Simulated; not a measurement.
# NiS: magnetic states, part 3 of 4

Aim: for NiS, compare magnetic states; the runs are single point and relaxing cell and atoms.

DFT PBEsol+U, scalar-relativistic, plane waves, PAW. The steps go on from the part before.

**5. Relaxing cell and atoms: moments +−**

Input file input.yaml:

```yaml
crystal:
  lattice:
    - [3.425, 0.0, 0.0]
    - [-1.7125, 2.966137008, 0.0]
    - [0.0, 0.0, 5.34]
  atoms:
    - { symbol: Ni, position: [0.0, 0.0, 0.0], spin: 1.5 }
    - { symbol: Ni, position: [0.0, 0.0, 0.5], spin: -1.5 }
    - { symbol: S, position: [0.3333333333, 0.6666666667, 0.25] }
    - { symbol: S, position: [0.6666666667, 0.3333333333, 0.75] }
magnetization:
  spin_polarized: true
scf:
  occupations: { method: gaussian, width: 0.02 }
output:
  forces: true
  stress: true
  populations: true
  write_density: true
  write_potential: true
  elf: true
  volumetric_format: npy
hamiltonian:
  hubbard: { sites: [{ species: Ni, l: d, u_eff: 3.0 }] }
  xc: pbesol
relax:
  f_tol: 0.01
  cell: { stress_tol: 0.02 }
kpoints:
  mp_grid: { grid: [16, 16, 10] }
```

The run is started by

```
$ dft run input.yaml --threads 2 --pin off --max-ram 6144MiB --backend cpu --events-out ev --progress --plain --runs-dir out
```

Output:

```text
Warning: RAYON_NUM_THREADS=2 ignored (pool sized by the plan → 2); use --threads N
Ni: projections on atomic orbitals take those of the free atom [Ne] 3s2 3p6 3d8 4s2, of charge +0.00 (hamiltonian.pseudopotentials.projection_atoms); the dataset's partial waves leave at most 1.6e-6 of an orbital's norm unspanned inside its sphere
S: projections on atomic orbitals take those of the free atom [Ne] 3s2 3p4, of charge +0.00 (hamiltonian.pseudopotentials.projection_atoms); the dataset's partial waves leave at most 1.6e-7 of an orbital's norm unspanned inside its sphere
Engine: dft, x86_64-unknown-linux-gnu
Pseudopotentials: kind: paw
Pseudopotential: Ni, paw, valence charge 18, recommended cutoff 420 eV (normal), Ni.paw
Pseudopotential: S, paw, valence charge 6, recommended cutoff 420 eV (normal), S.paw
Functional definition: PBEsol
  exchange = pbesol_x
  correlation = pbesol_c
Crystal: 4 atoms, lattice volume = 54.249 Å³
Basis set: ecut = 420 eV, 1085 PW (Γ), exchange–correlation on 48×48×72 points (8 copies of the dense FFT grid, shifted against one another)
Bands: 31, of which v1, the nominal top of the filled ones, is band 24 counted from 1 (23 counted from 0)
Symmetry: 12 space group operations
Space group: P-3m1 (ITA 164), of the structure as read, at distance tolerance 3.8e-5 Å
Magnetic group: BNS 194.269 (UNI 1499), of the structure as read, at distance tolerance 3.8e-5 Å
k-points: 264 of 2560
Non-local potential: Ni, projectors of the file, l = 0: 3, l = 1: 2, l = 2: 3, l = 3: 1
Non-local potential: S, projectors of the file, l = 0: 2, l = 1: 2, l = 2: 2
PAW form: soft (Blöchl's): semilocal exchange-correlation on the pseudo side does not see the compensation charge
PAW frozen core: Ni, regenerated for the run's functional, and the local potential with it (the file was generated under x = pbe(κ = 0.804, μ = 0.2195149727645171), c = pbe(β = 0.06672455060314922))
PAW frozen core: S, regenerated for the run's functional, and the local potential with it (the file was generated under x = pbe(κ = 0.804, μ = 0.2195149727645171), c = pbe(β = 0.06672455060314922))
PAW one-centre angular grid: Ni, 590 points (default); XC on 64 Gauss nodes
PAW one-centre angular grid: S, 110 points (default); XC on 64 Gauss nodes
Initial density: superposition of atomic densities (chi_scale 0.1, normalization cell)
Starting moments: Σ|m| = 3 μB on 2 of 4 sites
Starting magnetic order: altermagnet, g-wave, bulk spin-momentum locking; spin-degenerate planes through Γ normal to [0 0 1], [1 -1 0], [1 2 0], [2 1 0] of the run's lattice
Initial wavefunctions: pseudopotential atomic-orbital guess
Functional: x = pbesol(κ = 0.804, μ = 0.12345679012345678), c = pbesol(β = 0.046)
SCF iter   1: F=—  HF=-13378.678442 eV  |F-HF|=—  |Δ(HF+E_count)|=         —  Δρ=1.13e-1 (↑1.13e-1 ↓1.13e-1)  dr2=1.12e1  dr2_m=3.24e0  M=0.000 μB ∫|m|=1.202 μB  β_m=0.30  ethr=3.10e-3  ⟨swp⟩=4.9  Hψ=62830  notcnv=0
preconditioner: auto → Kerker (q_TF=auto, 2.673 Å⁻¹)  [metal: Δε(μ)=0.004 eV  Ē_g=10.013 eV  σ=0.020 eV  W_gap=0.11  n_scr=22 (ndim 8)  ℏωp=28.5 eV  f_vac=0.000  D(μ)=2.54/eV (n_scr^D=22)]
spin=Collinear: Kerker preconditioning applied to the charge; magnetization (m = ρ↑ − ρ↓) channel mixes plain (no charge-response kernel on spin).
SCF iter   2: F=—  HF=-13378.163851 eV  |F-HF|=—  |Δ(HF+E_count)|=   5.15e-1  Δρ=3.77e-2 (↑3.77e-2 ↓3.77e-2)  dr2=3.63e-1  dr2_m=4.52e-1  M=-0.000 μB ∫|m|=1.842 μB  β_m=0.30  ethr=3.10e-3  ⟨swp⟩=3.0  Hψ=36856  notcnv=0  defer=1172
SCF iter   3: F=—  HF=-13378.320829 eV  |F-HF|=—  |Δ(HF+E_count)|=   1.57e-1  Δρ=3.00e-2 (↑3.00e-2 ↓3.00e-2)  dr2=4.31e-1  dr2_m=3.18e-1  M=0.000 μB ∫|m|=1.753 μB  β_m=0.30  ethr=7.55e-4  ⟨swp⟩=2.1  Hψ=29112  notcnv=0  defer=1184
SCF iter   4: F=—  HF=-13378.366185 eV  |F-HF|=—  |Δ(HF+E_count)|=   4.54e-2  Δρ=1.43e-2 (↑1.43e-2 ↓1.43e-2)  dr2=1.37e-1  dr2_m=6.56e-2  M=-0.000 μB ∫|m|=2.005 μB  β_m=1.00  ethr=7.55e-4  ⟨swp⟩=2.2  Hψ=25720  notcnv=0  defer=1156
[... 97 lines left out ...]
    - { symbol: S, position: [0.3333333333333333, 0.6666666666666667, 0.2499996307744392] }
    - { symbol: S, position: [0.6666666666666667, 0.3333333333333333, 0.7500003692255608] }
--- Löwdin populations: 4 sites ---
  site symbol       q [e]    m [muB]
     0     Ni     17.3089     0.9998
     1     Ni     17.3089    -0.9998
     2      S      6.4930     0.0000
     3      S      6.4930     0.0000
  spilling = 0.008256 (of n_electrons = 48.000000)
--- Search for a lower minimum behind the relaxation: the rows below count on from the relaxation's ---
[... 2 lines left out ...]
spin=Collinear: Kerker preconditioning applied to the charge; magnetization (m = ρ↑ − ρ↓) channel mixes plain (no charge-response kernel on spin).
[... 13 lines left out ...]
spin-set hold released at iteration 13 (site moments contracting): the magnetisation degrees of freedom join the quasi-Newton model from the next iteration; the mixer history was flushed
[... 14 lines left out ...]
SCF 1 converged in 24 iterations: F = -13378.686000 eV  dr2 = 9.65e-9
a single-point calculation of the run's input, under the relaxation's own `scf.mixing.negative_modes` where the relaxation goes by `scf.lower_state_search: light` itself or types `scf.max_iter`, was made at the relaxed geometry, from the atoms, in 24 SCF iterations in all. It converged +0.0 meV from the relaxation's final energy, with moments (1.05, -1.05, 0.00, 0.00 Bohr magnetons, atom by atom), which does not count as lower, and the relaxation's result stands. No further magnetic order was relaxed to its end, and one can end lower (see `relax.adjacent_minimum`).
SCF converged after 8 iterations
Magnetization: 0.0000 μB (24.0000 up, 24.0000 down)
Absolute magnetization: 2.4418 μB (∫|ρ↑−ρ↓|, with the PAW one-centre terms)
Spin contamination: 1.2798 ħ² per cell (⟨S²⟩ above its minimum at these occupations)
Per-site moments (μB) at R_I (Å): [(1.0470798941763877, 0.982144288707431), (-1.0470811131633309, 0.9821451725363199), (2.5709344170925634e-7, 0.982144288707431), (2.5709344177298794e-7, 0.982144288707431)]
Free energy (F): -13378.686000 eV
Harris-Foulkes:  -13378.686000 eV  (|F-HF|=9.09e-12)
Internal energy: -13378.686000 eV  (E = F + TS)
E sigma→0 (E₀):  -13378.686000 eV
Fermi energy:    12.946607 eV
--- Per-component energies (eV) ---
  E_band       = -716.412219
  E_kinetic    = 779.675366
  E_local      = -8968.356612  (includes V_loc(G=0)·N_el)
  E_nonlocal   = 1344.415191
  E_hartree    = 3807.230892
  E_xc         = -360.339106
  E_vxc        = -392.363808  (∫ρ·V_xc dr)
  E_hubbard    = 2.081053  (on-site DFT+U / exact-exchange correction)
  E_vhub       = -21.941211  (the Hubbard potential's part of the band-sum identity)
  E_paw        = -4367.427424  (= ΣΔE_a)
  E_vpaw       = -1072.303936  (= ΣTr[D̂ρ^β])
  E_aug_tail   = 0.000911  (compensation charges beyond the density's cutoff)
  E_ewald      = -5616.484747
  E_core_change = 0.518476  (= ΣΔE_core)
  E_smearing   = -0.000000  (= −TS)
  E_closure    = 0.000000  (closes the sum)
  Σ components = -13378.686000   (vs F -13378.686000, Δ=0.00e0)
--- Forces (eV/Å), atoms counted from 1 ---
  atom   1  Ni     0.00000000    -0.00000000     0.00000000
  atom   2  Ni     0.00000000     0.00000000     0.00000000
  atom   3  S      0.00000000    -0.00000000     0.00002029
  atom   4  S      0.00000000     0.00000000    -0.00002029
  max |Σ_I F_I| component: 9.25e-18 eV/Å
--- Stress (GPa, compression-positive) ---
        0.001096      -0.000000       0.000000
       -0.000000       0.001096      -0.000000
        0.000000      -0.000000       0.005195
  P = ⅓ Tr σ = 0.0025 GPa (0.025 kbar)
--- Band table (eV; the first three rows and the last of 528) ---
[... 4 lines left out ...]
--- Relaxed structure (4 steps of the walk, 4 accepted, 1 SCFs on fresh bases) ---
  F+E_penalty+E_count = -13378.68599984 eV   max|allowed force component| = 2.029e-5 eV/Å   (the final SCF, on the basis selected at the relaxed cell)
  cell:  # Å, volume = 53.8358 Å³
    - [3.438838290083936, 1.5101571432171349e-33, -5.07143301510099e-18]
    - [-1.719419145041968, 2.9781213187193294, 1.267858253775248e-18]
    - [-7.90699337239838e-18, -2.2825523760173953e-18, 5.256746176453159]
  atoms:
    - { symbol: Ni, position: [-1.5138618638467393e-35, -4.489340839713779e-35, 1.586204021075469e-22] }
    - { symbol: Ni, position: [1.925929944387236e-34, -4.81482486096809e-35, 0.5] }
    - { symbol: S, position: [0.3333333333333333, 0.6666666666666667, 0.2499996307744392] }
    - { symbol: S, position: [0.6666666666666667, 0.3333333333333333, 0.7500003692255608] }
--- Löwdin populations: 4 sites ---
  site symbol       q [e]    m [muB]
     0     Ni     17.3089     0.9998
     1     Ni     17.3089    -0.9998
     2      S      6.4930     0.0000
     3      S      6.4930     0.0000
  spilling = 0.008256 (of n_electrons = 48.000000)
```

It took 3.7 min on 2 threads of Intel Xeon Platinum 8259CL at 2.50GHz (Skylake/Cascade Lake), shared host; peak memory 1.3 GiB.

The steps of the relaxation:

```csv
step,energy from step 1 (eV/cell),largest force component (eV/Å),pressure (GPa),volume (Å³)
1,0.0000,0.0000,-0.79,54.25
2,-0.0042,0.0001,-0.53,54.10
3,-0.0056,0.0001,-0.02,53.84
4,-0.0056,0.0000,0.00,53.84
5,-0.0055,0.0000,0.00,53.84
5,-0.0055,0.0000,0.00,53.84
```

Step 1 is the start. Step 5 repeats the geometry before it on a plane-wave basis chosen anew for that cell, so its energy need not be comparable with the rows above.

|  | before | after | change |
| --- | --- | --- | --- |
| a (Å) | 3.425 | 3.439 | +0.4 % |
| b (Å) | 3.425 | 3.439 | +0.4 % |
| c (Å) | 5.340 | 5.257 | -1.6 % |
| volume (Å³/atom) | 13.56 | 13.46 | -0.8 % |
| shortest distance (Å) | 2.386 | 2.381 | -0.2 % |
| space group (0.01 Å) | P6_3/mmc | P6_3/mmc | same |

By site:

| atom | moment in the atom's sphere (μB) | Löwdin electrons |
| --- | --- | --- |
| Ni1 | 1.05 | 17.31 |
| Ni2 | -1.05 | 17.31 |
| S3 | 0.00 | 6.49 |
| S4 | 0.00 | 6.49 |

The Löwdin counts miss 0.40 of the 48 electrons, which the atomic orbitals do not span, so they are no charges.

Density in a lattice plane of the grid's cell (edges 3.44 and 5.26 Å, at 1.000 of the third edge), which holds Ni.

Ten even steps from '0' (0.15 e/Å³) to '9' (60.75 e/Å³):
```
5310000000000013
1000000000000000
0000000000000000
0000000000000000
0000000000000000
0000000000000000
0000000000000000
1000000000000000
5310000000000013
9620000000000026
5310000000000013
1000000000000000
0000000000000000
0000000000000000
0000000000000000
0000000000000000
0000000000000000
1000000000000000
5310000000000013
9620000000000026
```
Columns run along the first of these edges and rows up along the second, over one cell in 16 and 20 even steps from the bottom left corner. Atoms in the plane (fractional): Ni at (1.00, 0.00), Ni at (0.00, 0.50).

ELF in the same plane.

Values, 12 rows by 8 columns:
```
0.45 0.28 0.16 0.27 0.33 0.27 0.16 0.28
0.22 0.16 0.27 0.56 0.64 0.56 0.27 0.16
0.16 0.19 0.41 0.66 0.70 0.66 0.41 0.20
0.21 0.15 0.27 0.57 0.65 0.57 0.26 0.15
0.45 0.28 0.16 0.27 0.34 0.27 0.16 0.28
0.71 0.43 0.19 0.14 0.14 0.14 0.19 0.43
0.45 0.28 0.16 0.27 0.34 0.27 0.16 0.28
0.21 0.15 0.26 0.57 0.65 0.57 0.27 0.15
0.16 0.20 0.41 0.66 0.70 0.66 0.41 0.19
0.22 0.16 0.27 0.56 0.64 0.56 0.27 0.16
0.45 0.28 0.16 0.27 0.33 0.27 0.16 0.28
0.73 0.44 0.20 0.14 0.13 0.14 0.20 0.44
```
Columns run along the first of these edges and rows up along the second, over one cell in 8 and 12 even steps from the bottom left corner. Atoms in the plane (fractional): Ni at (1.00, 0.00), Ni at (0.00, 0.50).

Both are smooth fields of the valence electrons: close to the nuclei they are not physical.

Spin density (up less down) in a lattice plane of the grid's cell (edges 3.44 and 5.26 Å, at 1.000 of the third edge), which holds Ni.

Ten even steps from '0' (-4.04 e/Å³) to '9' (4.46 e/Å³):
```
7654444444444456
4554444444444455
4444444444444444
4444444444444444
4444444444444444
4444444444444444
4444444444444444
4444444444444444
2234444444444432
0134444444444431
2234444444444432
4444444444444444
4444444444444444
4444444444444444
4444444444444444
4444444444444444
4444444444444444
4554444444444455
7654444444444456
9854444444444458
```
Columns run along the first of these edges and rows up along the second, over one cell in 16 and 20 even steps from the bottom left corner. Atoms in the plane (fractional): Ni at (1.00, 0.00), Ni at (0.00, 0.50).

Outside the cores ELF peaks at 0.87 on the S–Ni line, 0.8 Å from S; 0.87 in the shell around S, 0.7 Å from S; 0.86 beside S, off the lines to its neighbours, 0.8 Å from S.

(Part 3 of 4 ends here.)
